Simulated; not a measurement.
# Ionisation of Mo: one atom, several choices of relativity

How much does the choice of relativity matter for taking an electron from Mo? Both Mo ([Kr] 4d5 5s1) and Mo⁺ ([Kr] 4d5) are run for each choice.

The numbers are computed with a radial shooting solver on a logarithmic mesh, Libxc functionals (Kohn-Sham, LDA (Slater exchange, Perdew-Wang correlation), spin-unpolarised, spherical densities), except any that are marked as measured or tabulated.

**Measured values to compare with.**

NIST Atomic Spectra Database reports: ionisation energy of Mo 7.09243 eV.

How close the calculation comes is told below.

### 1 The system

* element: molybdenum (Z = 42)
* charge: 0
* electrons: 42
* configuration: [Kr] 4d5 5s1
* ion: Mo⁺, [Kr] 4d5
* choices: non-relativistic; scalar-relativistic; Dirac, 2j+1 shares; Dirac, low j first; scalar-relativistic, finite nucleus; Dirac, 2j+1 shares, finite nucleus; Dirac, c × 2; Dirac, c × 10; Dirac, c × 100

In the logs a row gives level, spin channel, occupation and eigenvalue; Etot, Ekin, Encl (electron-nucleus), Eh (Hartree) and Exc are energies, all in hartree; err is the last residual, it the number of iterations.

### 2 non-relativistic: Mo

The run's settings:

```text
Z 42
configuration [Kr] 4d5 5s1 5p0 6s0
relativity non-relativistic
functional lda,pw
spin unpolarised
nucleus point
```

The program printed:

```text
1s      1   2.0000        -709.23229772
2s      1   2.0000         -98.50367263
2p      1   6.0000         -90.79159181
3s      1   2.0000         -16.68147673
3p      1   6.0000         -13.71474299
3d      1  10.0000          -8.25765831
4s      1   2.0000          -2.23472996
4p      1   6.0000          -1.38995961
4d      1   5.0000          -0.15330742
5s      1   1.0000          -0.14794969
5p      1   0.0000          -0.04221234
6s      1   0.0000          -0.00088516
Etot -3972.996365713931
Ekin 3970.2290372811885
Encl -9465.005909875956
Eh 1638.96084519317
Exc -117.18033831233359
err 4.896897232308959e-09
it 13
```

Highest occupied level: 5s at -4.026 eV.

From the orbitals of this run (lengths in bohr):

```csv
level,occupation,energy (eV),<r>,outermost maximum (interpolated),90 % within,nodes
3p,6,-373.20,0.4364,0.382,0.659,1
3d,10,-224.70,0.4148,0.322,0.663,0
4s,2,-60.810,1.135,1.01,1.66,3
4p,6,-37.823,1.248,1.08,1.86,2
4d,5,-4.172,1.969,1.37,3.28,1
5s,1,-4.026,3.675,3.02,5.53,4
5p,0,-1.149,5.231,4.10,8.13,3
6s,0,-0.024,20.06,11.5,36.0,5
```

Radial density 4πr²ρ:

```csv
r (bohr),4πr²ρ (e/bohr)
0.00120,0.8386
0.00203,2.248
0.00344,5.741
0.00583,13.51
0.00989,27.67
0.0168,45.08
0.0287,51.75
0.0486,44.56
0.0824,56.67
0.140,59.74
0.237,41.55
0.402,46.36
0.681,14.04
1.15,11.07
1.96,3.728
3.32,0.8748
5.67,0.1187
```

### 3 non-relativistic: Mo⁺

The run's settings:

```text
Z 42
configuration [Kr] 4d5
relativity non-relativistic
functional lda,pw
spin unpolarised
nucleus point
```

The program printed:

```text
1s      1   2.0000        -709.47986141
2s      1   2.0000         -98.74775062
2p      1   6.0000         -91.03593297
3s      1   2.0000         -16.92666068
3p      1   6.0000         -13.95990309
3d      1  10.0000          -8.50251666
4s      1   2.0000          -2.48258962
4p      1   6.0000          -1.63865767
4d      1   5.0000          -0.39711337
Etot -3972.7466098447853
Ekin 3969.9945684450936
Encl -9454.453509180654
Eh 1628.7505976798834
Exc -117.038266789109
err 6.183833822135212e-09
it 15
```

non-relativistic gives an ionisation energy of 6.796 eV.

### 4 scalar-relativistic: Mo

The run's settings:

```text
Z 42
configuration [Kr] 4d5 5s1 5p0 6s0
relativity scalar-relativistic
functional lda,pw
spin unpolarised
nucleus point
c 137.035999084
```

The program printed:

```text
1s      1   2.0000        -727.45947018
2s      1   2.0000        -102.76783514
2p      1   6.0000         -91.94205717
3s      1   2.0000         -17.47134655
3p      1   6.0000         -13.92398724
3d      1  10.0000          -8.13283900
4s      1   2.0000          -2.36756325
4p      1   6.0000          -1.41815082
4d      1   5.0000          -0.14452441
5s      1   1.0000          -0.15883059
5p      1   0.0000          -0.04265966
6s      1   0.0000          -0.00094783
Etot -4044.4193264617606
Ekin 4168.918476728916
Encl -9751.313139448612
Eh 1657.1819473267533
Exc -119.20661106881835
err 3.6599289384430517e-09
it 14
```

Highest occupied level: 4d at -3.933 eV.

### 5 scalar-relativistic: Mo⁺

The run's settings:

```text
Z 42
configuration [Kr] 4d5
relativity scalar-relativistic
functional lda,pw
spin unpolarised
nucleus point
c 137.035999084
```

The program printed:

```text
1s      1   2.0000        -727.71111564
2s      1   2.0000        -103.01560012
2p      1   6.0000         -92.19009410
3s      1   2.0000         -17.72022282
3p      1   6.0000         -14.17284823
3d      1  10.0000          -8.38138145
4s      1   2.0000          -2.61900848
4p      1   6.0000          -1.67066800
4d      1   5.0000          -0.39170803
Etot -4044.1555424565804
Ekin 4168.654265315501
Encl -9740.566255780439
Eh 1646.8158947798715
Exc -119.05944677151429
err 5.381563741920935e-09
it 15
```

Δ-SCF with scalar-relativistic: 7.178 eV.

### 6 Dirac, 2j+1 shares: Mo

The run's settings:

```text
Z 42
configuration [Kr] 4d5 5s1 5p0 6s0
relativity Dirac
functional lda,pw
spin unpolarised
j_filling average
nucleus point
c 137.035999084
```

The program printed:

```text
1s1/2   1   2.0000        -727.10926859
2s1/2   1   2.0000        -102.69815803
2p1/2   1   2.0000         -94.54344078
2p3/2   1   4.0000         -90.63400219
3s1/2   1   2.0000         -17.46065169
3p1/2   1   2.0000         -14.35556781
3p3/2   1   4.0000         -13.71124890
3d3/2   1   4.0000          -8.20004201
3d5/2   1   6.0000          -8.07793039
4s1/2   1   2.0000          -2.36641069
4p1/2   1   2.0000          -1.48110897
4p3/2   1   4.0000          -1.38821504
4d3/2   1   2.0000          -0.14912269
4d5/2   1   3.0000          -0.14157520
5s1/2   1   1.0000          -0.15882645
5p1/2   1   0.0000          -0.04533471
5p3/2   1   0.0000          -0.04146748
6s1/2   1   0.0000          -0.00095091
Etot -4045.000989384012
Ekin 4193.154327411826
Encl -9777.502661330524
Eh 1658.7703462013467
Exc -119.42300166666095
err 3.679269328458227e-09
it 14
```

Highest occupied level: 4d5/2 at -3.852 eV.

### 7 Dirac, 2j+1 shares: Mo⁺

Input: that of step 6 with these lines changed.

```diff
@@ -1,3 +1,3 @@
 Z 42
-configuration [Kr] 4d5 5s1 5p0 6s0
+configuration [Kr] 4d5
 relativity Dirac
```

The program printed:

```text
1s1/2   1   2.0000        -727.36106475
2s1/2   1   2.0000        -102.94592371
2p1/2   1   2.0000         -94.79154312
2p3/2   1   4.0000         -90.88202227
3s1/2   1   2.0000         -17.70949299
3p1/2   1   2.0000         -14.60438057
3p3/2   1   4.0000         -13.96008147
3d3/2   1   4.0000          -8.44854095
3d5/2   1   6.0000          -8.32644040
4s1/2   1   2.0000          -2.61781120
4p1/2   1   2.0000          -1.73341451
4p3/2   1   4.0000          -1.64076367
4d3/2   1   2.0000          -0.39650983
4d5/2   1   3.0000          -0.38853993
Etot -4044.737178010493
Ekin 4192.876020610889
Encl -9766.742631308529
Eh 1648.4051364970537
Exc -119.27570380990707
err 4.4466474313276295e-09
it 15
```

Dirac, 2j+1 shares gives an ionisation energy of 7.179 eV.

### 8 Dirac, low j first: Mo

The run's settings:

```text
Z 42
configuration [Kr] 4d5 5s1 5p0 6s0
relativity Dirac
functional lda,pw
spin unpolarised
j_filling energy
nucleus point
c 137.035999084
```

The program printed:

```text
1s1/2   1   2.0000        -727.10286585
2s1/2   1   2.0000        -102.69194035
2p1/2   1   2.0000         -94.53713106
2p3/2   1   4.0000         -90.62770785
3s1/2   1   2.0000         -17.45503107
3p1/2   1   2.0000         -14.34994501
3p3/2   1   4.0000         -13.70563086
3d3/2   1   4.0000          -8.19441625
3d5/2   1   6.0000          -8.07230870
4s1/2   1   2.0000          -2.36213025
4p1/2   1   2.0000          -1.47714380
4p3/2   1   4.0000          -1.38434262
4d3/2   1   4.0000          -0.14669134
4d5/2   1   1.0000          -0.13919042
5s1/2   1   1.0000          -0.15810080
5p1/2   1   0.0000          -0.04501079
5p3/2   1   0.0000          -0.04117072
6s1/2   1   0.0000          -0.00093895
Etot -4045.016037883958
Ekin 4193.198162867257
Encl -9777.765951560992
Eh 1658.9815149248795
Exc -119.4297641151029
err 3.729283716815126e-09
it 14
```

The top filled level is 4d5/2, -3.788 eV.

### 9 Dirac, low j first: Mo⁺

Input: that of step 8 with these lines changed.

```diff
@@ -1,3 +1,3 @@
 Z 42
-configuration [Kr] 4d5 5s1 5p0 6s0
+configuration [Kr] 4d5
 relativity Dirac
```

The program printed:

```text
1s1/2   1   2.0000        -727.35457588
2s1/2   1   2.0000        -102.93966245
2p1/2   1   2.0000         -94.78518187
2p3/2   1   4.0000         -90.87567791
3s1/2   1   2.0000         -17.70384608
3p1/2   1   2.0000         -14.59873166
3p3/2   1   4.0000         -13.95443709
3d3/2   1   4.0000          -8.44289183
3d5/2   1   6.0000          -8.32079537
4s1/2   1   2.0000          -2.61352525
4p1/2   1   2.0000          -1.72944332
4p3/2   1   4.0000          -1.63688484
4d3/2   1   4.0000          -0.39393402
4d5/2   1   1.0000          -0.38600194
Etot -4044.7530800068052
Ekin 4192.922530599548
Encl -9767.010321268888
Eh 1648.6174610371384
Exc -119.28275037460284
err 4.5585981135108395e-09
it 15
```

Dirac, low j first gives an ionisation energy of 7.155 eV.

### 10 scalar-relativistic, finite nucleus: Mo

The run's settings:

```text
Z 42
configuration [Kr] 4d5 5s1 5p0 6s0
relativity scalar-relativistic
functional lda,pw
spin unpolarised
nucleus finite rms 4.4091 fm
c 137.035999084
```

The program printed:

```text
1s      1   2.0000        -727.43536060
2s      1   2.0000        -102.76525388
2p      1   6.0000         -91.94223714
3s      1   2.0000         -17.47089717
3p      1   6.0000         -13.92402771
3d      1  10.0000          -8.13287095
4s      1   2.0000          -2.36748788
4p      1   6.0000          -1.41815798
4d      1   5.0000          -0.14452742
5s      1   1.0000          -0.15882527
5p      1   0.0000          -0.04266081
6s      1   0.0000          -0.00094779
Etot -4044.3625196313483
Ekin 4168.711016885654
Encl -9751.045372231514
Eh 1657.1775929784242
Exc -119.20575726391294
err 3.6596763554170164e-09
it 14
```

The top filled level is 4d, -3.933 eV.

### 11 scalar-relativistic, finite nucleus: Mo⁺

The run's settings:

```text
Z 42
configuration [Kr] 4d5
relativity scalar-relativistic
functional lda,pw
spin unpolarised
nucleus finite rms 4.4091 fm
c 137.035999084
```

The program printed:

```text
1s      1   2.0000        -727.68700342
2s      1   2.0000        -103.01301642
2p      1   6.0000         -92.19027164
3s      1   2.0000         -17.71977099
3p      1   6.0000         -14.17288625
3d      1  10.0000          -8.38141096
4s      1   2.0000          -2.61893072
4p      1   6.0000          -1.67067259
4d      1   5.0000          -0.39170877
Etot -4044.0987426217084
Ekin 4168.446830702368
Encl -9740.29862077564
Eh 1646.8116433613818
Exc -119.05859590981808
err 5.38244226619692e-09
it 15
```

Δ-SCF with scalar-relativistic, finite nucleus: 7.178 eV.

### 12 Dirac, 2j+1 shares, finite nucleus: Mo

The run's settings:

```text
Z 42
configuration [Kr] 4d5 5s1 5p0 6s0
relativity Dirac
functional lda,pw
spin unpolarised
j_filling average
nucleus finite rms 4.4091 fm
c 137.035999084
```

The program printed:

```text
1s1/2   1   2.0000        -727.08520492
2s1/2   1   2.0000        -102.69558387
2p1/2   1   2.0000         -94.54358977
2p3/2   1   4.0000         -90.63418319
3s1/2   1   2.0000         -17.46020369
3p1/2   1   2.0000         -14.35560245
3p3/2   1   4.0000         -13.71128956
3d3/2   1   4.0000          -8.20007479
3d5/2   1   6.0000          -8.07796263
4s1/2   1   2.0000          -2.36633554
4p1/2   1   2.0000          -1.48111535
4p3/2   1   4.0000          -1.38822217
4d3/2   1   2.0000          -0.14912575
4d5/2   1   3.0000          -0.14157818
5s1/2   1   1.0000          -0.15882112
5p1/2   1   0.0000          -0.04533583
5p3/2   1   0.0000          -0.04146862
6s1/2   1   0.0000          -0.00095088
Etot -4044.9440779495385
Ekin 4192.9198373115005
Encl -9777.207637324242
Eh 1658.7658302941488
Exc -119.42210823094635
err 3.6790312168633257e-09
it 14
```

Highest occupied level: 4d5/2 at -3.853 eV.

### 13 Dirac, 2j+1 shares, finite nucleus: Mo⁺

Input: that of step 12 with these lines changed.

```diff
@@ -1,3 +1,3 @@
 Z 42
-configuration [Kr] 4d5 5s1 5p0 6s0
+configuration [Kr] 4d5
 relativity Dirac
```

The program printed:

```text
1s1/2   1   2.0000        -727.33699841
2s1/2   1   2.0000        -102.94334712
2p1/2   1   2.0000         -94.79168968
2p3/2   1   4.0000         -90.88220085
3s1/2   1   2.0000         -17.70904256
3p1/2   1   2.0000         -14.60441277
3p3/2   1   4.0000         -13.96011967
3d3/2   1   4.0000          -8.44857129
3d5/2   1   6.0000          -8.32647020
4s1/2   1   2.0000          -2.61773367
4p1/2   1   2.0000          -1.73341832
4p3/2   1   4.0000          -1.64076824
4d3/2   1   2.0000          -0.39651063
4d5/2   1   3.0000          -0.38854067
Etot -4044.680273576385
Ekin 4192.6415607508025
Encl -9766.447744155692
Eh 1648.400723157655
Exc -119.27481332915073
err 4.448356223070669e-09
it 15
```

Dirac, 2j+1 shares, finite nucleus gives an ionisation energy of 7.178 eV.

### 14 Dirac, c × 2: Mo

The run's settings:

```text
Z 42
configuration [Kr] 4d5 5s1 5p0 6s0
relativity Dirac
functional lda,pw
spin unpolarised
j_filling average
nucleus point
c 274.072
```

The program printed:

```text
1s1/2   1   2.0000        -713.54234368
2s1/2   1   2.0000         -99.50991517
2p1/2   1   2.0000         -91.69278301
2p3/2   1   4.0000         -90.75627714
3s1/2   1   2.0000         -16.86799468
3p1/2   1   2.0000         -13.86817067
3p3/2   1   4.0000         -13.71464977
3d3/2   1   4.0000          -8.24393995
3d5/2   1   6.0000          -8.21327831
4s1/2   1   2.0000          -2.26621485
4p1/2   1   2.0000          -1.41172827
4p3/2   1   4.0000          -1.38959625
4d3/2   1   2.0000          -0.15225077
4d5/2   1   3.0000          -0.15031975
5s1/2   1   1.0000          -0.15049027
5p1/2   1   0.0000          -0.04291645
5p3/2   1   0.0000          -0.04201588
6s1/2   1   0.0000          -0.00089068
Etot -3990.3779043156424
Ekin 4022.765840731235
Encl -9539.197621047171
Eh 1643.7724022265616
Exc -117.7185262262684
err 7.634740882183574e-09
it 13
```

4d5/2 is the highest filled level (-4.090 eV).

### 15 Dirac, c × 2: Mo⁺

The run's settings:

```text
Z 42
configuration [Kr] 4d5
relativity Dirac
functional lda,pw
spin unpolarised
j_filling average
nucleus point
c 274.072
```

The program printed:

```text
1s1/2   1   2.0000        -713.79093619
2s1/2   1   2.0000         -99.75489375
2p1/2   1   2.0000         -91.93804165
2p3/2   1   4.0000         -91.00151826
3s1/2   1   2.0000         -17.11407460
3p1/2   1   2.0000         -14.11422559
3p3/2   1   4.0000         -13.96070912
3d3/2   1   4.0000          -8.48968996
3d5/2   1   6.0000          -8.45903098
4s1/2   1   2.0000          -2.51494582
4p1/2   1   2.0000          -1.66131558
4p3/2   1   4.0000          -1.63923951
4d3/2   1   2.0000          -0.39694111
4d5/2   1   3.0000          -0.39490990
Etot -3990.124825225503
Ekin 4022.521397211288
Encl -9528.595188345382
Eh 1633.5241631540432
Exc -117.57519724545213
err 5.761160784396286e-09
it 15
```

Dirac, c × 2 gives an ionisation energy of 6.887 eV.

### 16 Dirac, c × 10: Mo

The run's settings:

```text
Z 42
configuration [Kr] 4d5 5s1 5p0 6s0
relativity Dirac
functional lda,pw
spin unpolarised
j_filling average
nucleus point
c 1370.35999
```

The program printed:

```text
1s1/2   1   2.0000        -709.40277859
2s1/2   1   2.0000         -98.54341259
2p1/2   1   2.0000         -90.82719630
2p3/2   1   4.0000         -90.79022861
3s1/2   1   2.0000         -16.68883798
3p1/2   1   2.0000         -13.72079855
3p3/2   1   4.0000         -13.71474863
3d3/2   1   4.0000          -8.25711792
3d5/2   1   6.0000          -8.25588991
4s1/2   1   2.0000          -2.23597206
4p1/2   1   2.0000          -1.39081806
4p3/2   1   4.0000          -1.38994593
4d3/2   1   2.0000          -0.15326501
4d5/2   1   3.0000          -0.15318722
5s1/2   1   1.0000          -0.14804919
5p1/2   1   0.0000          -0.04223960
5p3/2   1   0.0000          -0.04220436
6s1/2   1   0.0000          -0.00088527
Etot -3973.684157793844
Ekin 3972.2929325439145
Encl -9467.927102117437
Eh 1639.1516097138638
Exc -117.201597934185
err 4.864371042786083e-09
it 13
```

The top filled level is 5s1/2, -4.029 eV.

### 17 Dirac, c × 10: Mo⁺

Input: that of step 16 with these lines changed.

```diff
@@ -1,3 +1,3 @@
 Z 42
-configuration [Kr] 4d5 5s1 5p0 6s0
+configuration [Kr] 4d5
 relativity Dirac
```

The program printed:

```text
1s1/2   1   2.0000        -709.65038307
2s1/2   1   2.0000         -98.78752635
2p1/2   1   2.0000         -91.07157388
2p3/2   1   4.0000         -91.03460553
3s1/2   1   2.0000         -16.93405755
3p1/2   1   2.0000         -13.96599421
3p3/2   1   4.0000         -13.95994447
3d3/2   1   4.0000          -8.50201171
3d5/2   1   6.0000          -8.50078381
4s1/2   1   2.0000          -2.48386640
4p1/2   1   2.0000          -1.63955153
4p3/2   1   4.0000          -1.63868158
4d3/2   1   2.0000          -0.39710619
4d5/2   1   3.0000          -0.39702446
Etot -3973.4342712764
Ekin 3972.0580761777446
Encl -9457.372722527665
Eh 1628.9398517901761
Exc -117.05947671665578
err 6.047942784191337e-09
it 15
```

Dirac, c × 10 gives an ionisation energy of 6.800 eV.

### 18 Dirac, c × 100: Mo

The run's settings:

```text
Z 42
configuration [Kr] 4d5 5s1 5p0 6s0
relativity Dirac
functional lda,pw
spin unpolarised
j_filling average
nucleus point
c 13703.59991
```

The program printed:

```text
1s1/2   1   2.0000        -709.23400175
2s1/2   1   2.0000         -98.50406982
2p1/2   1   2.0000         -90.79194768
2p3/2   1   4.0000         -90.79157820
3s1/2   1   2.0000         -16.68155030
3p1/2   1   2.0000         -13.71480351
3p3/2   1   4.0000         -13.71474305
3d3/2   1   4.0000          -8.25765291
3d5/2   1   6.0000          -8.25764063
4s1/2   1   2.0000          -2.23474237
4p1/2   1   2.0000          -1.38996819
4p3/2   1   4.0000          -1.38995947
4d3/2   1   2.0000          -0.15330699
4d5/2   1   3.0000          -0.15330622
5s1/2   1   1.0000          -0.14795068
5p1/2   1   0.0000          -0.04221261
5p3/2   1   0.0000          -0.04221226
6s1/2   1   0.0000          -0.00088516
Etot -3973.003240598463
Ekin 3970.249661049296
Encl -9465.035102996015
Eh 1638.9627521482075
Exc -117.18055079995187
err 4.896492288469394e-09
it 13
```

The top filled level is 5s1/2, -4.026 eV.

### 19 Dirac, c × 100: Mo⁺

Input: that of step 18 with these lines changed.

```diff
@@ -1,3 +1,3 @@
 Z 42
-configuration [Kr] 4d5 5s1 5p0 6s0
+configuration [Kr] 4d5
 relativity Dirac
```

The program printed:

```text
1s1/2   1   2.0000        -709.48156584
2s1/2   1   2.0000         -98.74814817
2p1/2   1   2.0000         -91.03628920
2p3/2   1   4.0000         -91.03591972
3s1/2   1   2.0000         -16.92673461
3p1/2   1   2.0000         -13.95996397
3p3/2   1   4.0000         -13.95990351
3d3/2   1   4.0000          -8.50251161
3d5/2   1   6.0000          -8.50249934
4s1/2   1   2.0000          -2.48260238
4p1/2   1   2.0000          -1.63866660
4p3/2   1   4.0000          -1.63865791
4d3/2   1   2.0000          -0.39711329
4d5/2   1   3.0000          -0.39711248
Etot -3972.7534834237695
Ekin 3970.0151883425333
Encl -9454.482682520871
Eh 1628.7524895345996
Exc -117.03847878003114
err 6.182869311240197e-09
it 15
```

Dirac, c × 100 gives an ionisation energy of 6.796 eV.

### 20 Summary of results

```csv
relativity,E(Mo) (hartree),Δ-SCF (eV),−ε(HOMO) (eV),<r> HOMO (bohr),error (eV)
non-relativistic,-3972.99637,6.796,4.026,3.675,-0.30
scalar-relativistic,-4044.41933,7.178,3.933,2.003,+0.09
"Dirac, 2j+1 shares",-4045.00099,7.179,3.852,2.016,+0.09
"Dirac, low j first",-4045.01604,7.155,3.788,2.024,+0.06
"scalar-relativistic, finite nucleus",-4044.36252,7.178,3.933,2.003,+0.09
"Dirac, 2j+1 shares, finite nucleus",-4044.94408,7.178,3.853,2.016,+0.09
"Dirac, c × 2",-3990.37790,6.887,4.090,1.981,-0.21
"Dirac, c × 10",-3973.68416,6.800,4.029,3.673,-0.29
"Dirac, c × 100",-3973.00324,6.796,4.026,3.675,-0.30
```

What this shows: The NIST Atomic Spectra Database lists 7.092 eV (measured). The smallest miss is that of Dirac, low j first (+0.06 eV), the largest that of non-relativistic (-0.30 eV). Runs with a scaled speed of light are not ranked. The ionisation energies span 0.38 eV, the total energies of Mo 1960 eV (scaled speeds of light included): most of the change in the total cancels in the difference. From the non-relativistic level to Dirac, 2j+1 shares, finite nucleus the 1s level goes from -19299.2 to -19785.0 eV and the ionisation energy moves by +0.38 eV. Levels marked c × scale the speed of light and are no model of nature. Spin polarisation and multiplet splitting of open shells are left out at every level. The highest level changes shell from one choice to another, so −ε(HOMO) and Δ-SCF need not concern the same electron.

Time and hardware: 18 timed runs behind this took 0.12 to 0.2 s of wall time each (median 0.17 s), on one thread (processor not recorded).
